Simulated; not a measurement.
# BaMg2P2: how the settings move a single-point run

How sensitive is a single-point run of BaMg2P2 to its settings? A reference run comes first, then two runs with altered input.

Program: an electronic-structure code. Level of theory: reference: DFT, HSE06, plane waves, PAW. These are calculated values, not measurements.

### 1 The structure to begin with

It takes space group P-3m1 (No. 164, trigonal). The conventional cell has a = 4.368 Å, b = 4.368 Å, c = 7.606 Å, α = 90.00°, β = 90.00°, γ = 120.00°. Ba (site symmetry -3m) is surrounded by 6 P at 3.29 Å. Around Mg (site symmetry 3m) lie 4 P at 2.62 to 2.63 Å. P (site symmetry 3m) is surrounded by 4 Mg at 2.62 to 2.63 Å and 3 Ba at 3.29 Å.

Structure file:

```
CELL_PARAMETERS angstrom
4.36780 0.00000 0.00000
-2.18390 3.78262 0.00000
0.00000 0.00000 7.60630
ATOMIC_POSITIONS crystal
Ba 0.00000 0.00000 0.00000
Mg 0.66667 0.33333 0.37761
Mg 0.33333 0.66667 0.62239
P 0.66667 0.33333 0.72256
P 0.33333 0.66667 0.27744
```

### 2 Baseline

input.yaml reads:

```yaml
crystal:
  lattice:
    - [4.3677966507, 0.0, 0.0]
    - [-2.1838983254, 3.7826228581, 0.0]
    - [0.0, 0.0, 7.6062983856]
  atoms:
    - { symbol: Ba, position: [0.0, 0.0, 0.0] }
    - { symbol: Mg, position: [0.6666666667, 0.3333333333, 0.3776086666] }
    - { symbol: Mg, position: [0.3333333333, 0.6666666667, 0.6223913334] }
    - { symbol: P, position: [0.6666666667, 0.3333333333, 0.7225614347] }
    - { symbol: P, position: [0.3333333333, 0.6666666667, 0.2774385653] }
kpoints:
  mp_grid: { grid: [6, 6, 2] }
hamiltonian:
  xc: hse06
scf:
  occupations: { method: fixed }
  n_extra_bands: 5
output:
  forces: true
  stress: true
  eigenvalues: true
```

Command:

```sh
$ dft run input.yaml --threads 4 --pin off --max-ram 4608MiB --backend cpu --events-out ev --progress --plain --runs-dir out
```

What it wrote, shortened:

```text
Warning: output.stress: scf.convergence.dr2_threshold = 1e-7 eV (the SCF's general default) is looser than the 5e-10 eV advised for a printed stress (1e-10 eV for each atom of the cell: 5). What an SCF threshold leaves in a stress goes as its square root, and in the free energy as the [...]
Warning: output.stress: scf.exx.energy_threshold = 1e-6 eV is looser than the 5e-8 eV advised for a stress under a hybrid functional (1e-8 eV for each atom of the cell: 5). Every SCF of the exchange loop can meet its threshold on dr2 while the loop round them stops early: no threshold on [...]
Warning: RAYON_NUM_THREADS=4 ignored (pool sized by the plan → 4); use --threads N
scf.n_extra_bands = 5 over 20 filled bands (N_el = 40.0): the run solves 25 bands
[...]
Pseudopotentials: kind: paw
Pseudopotential: Ba, paw, valence charge 10, recommended cutoff 420 eV (normal), Ba.paw
Pseudopotential: Mg, paw, valence charge 10, recommended cutoff 420 eV (normal), Mg.paw
Pseudopotential: P, paw, valence charge 5, recommended cutoff 420 eV (normal), P.paw
Functional definition: HSE06
[...]
davidson cushion auto → on  (no smearing: the cushion is to keep the highest requested band from converging to the state above it; pin scf.eigensolver.cushion to override)
Crystal: 5 atoms, lattice volume = 125.669 Å³
Basis set: ecut = 420 eV, 2467 PW (Γ), exchange–correlation on 60×60×108 points (8 copies of the dense FFT grid, shifted against one another)
Bands: 25, of which v1, the nominal top of the filled ones, is band 20 counted from 1 (19 counted from 0)
Symmetry: 12 space group operations
Space group: P-3m1 (ITA 164), of the structure as read, at distance tolerance 5.0e-5 Å
k-points: 14 of 72
[...]
SCF iter   1: F=—  HF=-11313.333925 eV  |F-HF|=—  |Δ(HF+E_count)|=         —  Δρ=1.71e-3  dr2=7.21e-3  ethr=1.77e-3  ⟨swp⟩=13.5  Hψ=1974  notcnv=0
[...]
SCF 1 stopped early in 4 iterations: F = -11313.333812 eV  dr2 = 1.13e-4
[...]
Frozen-core exchange: fock
[...]
SCF 2 stopped early in 8 iterations: F = -11320.082394 eV  dr2 = 1.50e-6
[...]
hybrid outer 1: dexx = +8.423e-3 eV, tail = 4.15e-5 eV
[...]
Frozen-core exchange: fock
[...]
SCF iter   4: F=-11320.082284 eV  HF=-11320.082284 eV  |F-HF|=1.65e-9  |Δ(HF+E_count)|=   7.75e-9  Δρ=1.00e-6  dr2=2.26e-9  ethr=4.78e-11  ⟨swp⟩=4.1  Hψ=1080  notcnv=0
[...]
hybrid outer 2: dexx = +3.569e-7 eV, tail = 2.34e-8 eV, Δε = 2.12e-3 eV (about 8.62e-5 eV left of the loop's levels), ΔF = 2.95e-3 eV/Å (tail 5.28e-4)
hybrid SCF converged: 2 outer / 12 inner (+4 warm-up), last move |dexx| = 3.57e-7 eV, tail = 2.34e-8 eV
Stability not checked: this state was not tested for a lower state beside it, because the functional holds exact exchange (a hybrid, or Hartree-Fock), whose exchange loop this test does not read (fock_operator; see scf.lower_state_search)
Free energy (F): -11320.082284 eV
Frozen-core exchange: fock
[...]
E sigma→0 (E₀):  -11320.082284 eV
Fermi energy:    5.796076 eV
[...]
--- Forces (eV/Å), atoms counted from 1 ---
  atom   1  Ba     0.00000000    -0.00000000     0.00000000
  atom   2  Mg     0.00000000    -0.00000000    -0.01204161
  atom   3  Mg    -0.00000000     0.00000000     0.01204161
  atom   4  P      0.00000000    -0.00000000     0.04009768
  atom   5  P     -0.00000000     0.00000000    -0.04009768
[...]
--- Stress (GPa, compression-positive) ---
       -0.236766      -0.000000       0.000000
       -0.000000      -0.236766      -0.000000
        0.000000      -0.000000      -0.421275
  P = ⅓ Tr σ = -0.2983 GPa (-2.983 kbar)
--- Band table (eV; the first three rows and the last of 14) ---
[... band rows left out ...]
[...]
```

Run time: 1.8 min. Hardware: 4 threads of Intel Xeon at 2.50GHz (Skylake/Cascade Lake), shared host; peak memory 2.2 GiB.

### 3 Changed: xc pbe, accuracy low

input.yaml: that of step 2 with these lines changed.

```diff
@@ -14,3 +14,3 @@
 hamiltonian:
-  xc: hse06
+  xc: pbe
 scf:
@@ -22 +22,2 @@
   eigenvalues: true
+accuracy: low
```

Command:

```sh
$ dft run input.yaml --threads 4 --pin off --max-ram 4608MiB --backend cpu --events-out ev --progress --plain --runs-dir out
```

What it wrote, shortened:

```text
Warning: RAYON_NUM_THREADS=4 ignored (pool sized by the plan → 4); use --threads N
scf.n_extra_bands = 5 over 20 filled bands (N_el = 40.0): the run solves 25 bands
[...]
Pseudopotentials: kind: paw
Pseudopotential: Ba, paw, valence charge 10, recommended cutoff 420 eV (normal), Ba.paw
Pseudopotential: Mg, paw, valence charge 10, recommended cutoff 420 eV (normal), Mg.paw
Pseudopotential: P, paw, valence charge 5, recommended cutoff 420 eV (normal), P.paw
Functional definition: PBE
[...]
Crystal: 5 atoms, lattice volume = 125.669 Å³
Basis set: ecut = 420 eV, 2467 PW (Γ), exchange–correlation on 60×60×108 points (8 copies of the dense FFT grid, shifted against one another)
Bands: 25, of which v1, the nominal top of the filled ones, is band 20 counted from 1 (19 counted from 0)
Symmetry: 12 space group operations
Space group: P-3m1 (ITA 164), of the structure as read, at distance tolerance 5.0e-5 Å
[...]
SCF iter   6: F=-11313.340191 eV  HF=-11313.340191 eV  |F-HF|=3.15e-8  |Δ(HF+E_count)|=   6.92e-7  Δρ=6.35e-6  dr2=7.26e-8  ethr=2.50e-10  ⟨swp⟩=12.6  Hψ=2762  notcnv=0
[...]
SCF converged after 6 iterations
Free energy (F): -11313.340191 eV
[...]
E sigma→0 (E₀):  -11313.340191 eV
Fermi energy:    6.222848 eV
[...]
--- Forces (eV/Å), atoms counted from 1 ---
  atom   1  Ba     0.00000000    -0.00000000     0.00000000
  atom   2  Mg     0.00000000    -0.00000000    -0.03264150
  atom   3  Mg    -0.00000000     0.00000000     0.03264150
  atom   4  P      0.00000000    -0.00000000     0.10676730
  atom   5  P     -0.00000000     0.00000000    -0.10676730
[...]
--- Stress (GPa, compression-positive) ---
        0.433196       0.000000       0.000000
        0.000000       0.433196      -0.000000
        0.000000      -0.000000       0.253943
  P = ⅓ Tr σ = 0.3734 GPa (3.734 kbar)
--- Band table (eV; the first three rows and the last of 14) ---
[... band rows left out ...]
[...]
```

It took 1.9 s on 4 threads of Intel Xeon at 2.50GHz (Skylake/Cascade Lake), shared host; peak memory 0.45 GiB.

Total energies don't compare across a change of functional; the pressure goes from -0.3 to 0.4 GPa, the gap on the mesh goes from 1.79 to 1.17 eV and the largest force goes from 0.04 to 0.11 eV/Å. At this fixed cell a higher pressure means that this functional prefers a larger volume than the reference. Cost: 6 SCF cycles against 16, 1.9 s against 1.8 min.

### 4 Changed: ecutrho_ratio 8

input.yaml: that of step 2 with these lines changed.

```diff
@@ -18,2 +18,3 @@
   n_extra_bands: 5
+  max_iter: 100
 output:
@@ -22 +23,3 @@
   eigenvalues: true
+basis:
+  ecutrho_ratio: 8
```

Command:

```sh
$ dft run input.yaml --threads 4 --pin off --max-ram 4608MiB --backend cpu --events-out ev --progress --plain --runs-dir out
```

What it wrote, shortened:

```text
Warning: output.stress: scf.convergence.dr2_threshold = 1e-7 eV (the SCF's general default) is looser than the 5e-10 eV advised for a printed stress (1e-10 eV for each atom of the cell: 5). What an SCF threshold leaves in a stress goes as its square root, and in the free energy as the [...]
Warning: output.stress: scf.exx.energy_threshold = 1e-6 eV is looser than the 5e-8 eV advised for a stress under a hybrid functional (1e-8 eV for each atom of the cell: 5). Every SCF of the exchange loop can meet its threshold on dr2 while the loop round them stops early: no threshold on [...]
Warning: RAYON_NUM_THREADS=4 ignored (pool sized by the plan → 4); use --threads N
scf.n_extra_bands = 5 over 20 filled bands (N_el = 40.0): the run solves 25 bands
[...]
Pseudopotentials: kind: paw
Pseudopotential: Ba, paw, valence charge 10, recommended cutoff 420 eV (normal), Ba.paw
Pseudopotential: Mg, paw, valence charge 10, recommended cutoff 420 eV (normal), Mg.paw
Pseudopotential: P, paw, valence charge 5, recommended cutoff 420 eV (normal), P.paw
Functional definition: HSE06
[...]
hybrid outer 2: dexx = +3.539e-7 eV, tail = 2.27e-8 eV, Δε = 2.15e-3 eV (about 8.62e-5 eV left of the loop's levels), ΔF = 2.98e-3 eV/Å (tail 5.35e-4)
hybrid SCF converged: 2 outer / 12 inner (+4 warm-up), last move |dexx| = 3.54e-7 eV, tail = 2.27e-8 eV
Stability not checked: this state was not tested for a lower state beside it, because the functional holds exact exchange (a hybrid, or Hartree-Fock), whose exchange loop this test does not read (fock_operator; see scf.lower_state_search)
Free energy (F): -11320.082289 eV
Frozen-core exchange: fock
[...]
E sigma→0 (E₀):  -11320.082289 eV
Fermi energy:    5.796078 eV
[...]
--- Forces (eV/Å), atoms counted from 1 ---
  atom   1  Ba    -0.00000000     0.00000000     0.00000000
  atom   2  Mg     0.00000000    -0.00000000    -0.01204131
  atom   3  Mg    -0.00000000     0.00000000     0.01204131
  atom   4  P      0.00000000    -0.00000000     0.04009927
  atom   5  P     -0.00000000     0.00000000    -0.04009927
[...]
--- Stress (GPa, compression-positive) ---
       -0.236769       0.000000       0.000000
       -0.000000      -0.236769      -0.000000
        0.000000      -0.000000      -0.421272
  P = ⅓ Tr σ = -0.2983 GPa (-2.983 kbar)
--- Band table (eV; the first three rows and the last of 14) ---
[... band rows left out ...]
[...]
```

Wall time 2.1 min (4 threads of Intel Xeon at 2.50GHz (Skylake/Cascade Lake), shared host); peak memory 2.4 GiB.

Changing the numerical grids hardly moves the energy: 0.0 meV/atom.

### 5 Comparison

| run | ending | energy change | pressure (GPa) | gap (eV) | force (eV/Å) | cycles | time |
| --- | --- | --- | --- | --- | --- | --- | --- |
| reference | converged | 0 | -0.3 | 1.79 | 0.04 | 16 | 1.8 min |
| 1: xc pbe, accuracy low | converged | not comparable | 0.4 | 1.17 | 0.11 | 6 | 1.9 s |
| 2: ecutrho_ratio 8 | converged | 0.0 meV/atom | -0.3 | 1.79 | 0.04 | 16 | 2.1 min |

Residual by cycle in the longest SCF loop of each run; runs are numbered as in the table. The quantity is the density residual dr2, in eV.

| cycle | reference | run 1 | run 2 |
| --- | --- | --- | --- |
| 1 | 0.0144 | 0.00464 | 0.0144 |
| 2 | 0.00733 | 0.00172 | 0.00734 |
| 3 | 0.00255 | 2.8e-4 | 0.00255 |
| 4 | 0.00107 | 4.9e-5 | 0.00107 |
| 5 | 1.7e-4 | 1.9e-6 | 1.7e-4 |
| 6 | 3.1e-5 | 7.3e-8 | 3.1e-5 |
| 7 | 3.8e-5 | - | 3.8e-5 |
| 8 | 1.5e-6 | - | 1.5e-6 |

**Reading.** «ecutrho_ratio 8» leaves the energy as it was. The pressure spans -0.3 to 0.4 GPa over the reference and the converged variants. The gap spans 1.17 to 1.79 eV over the reference and the converged variants. Of the variants the dearest is «ecutrho_ratio 8» (2.1 min), the cheapest «xc pbe, accuracy low» (1.9 s), on a shared host. The gap of the reference lacks spin-orbit coupling, though the cell holds Ba.
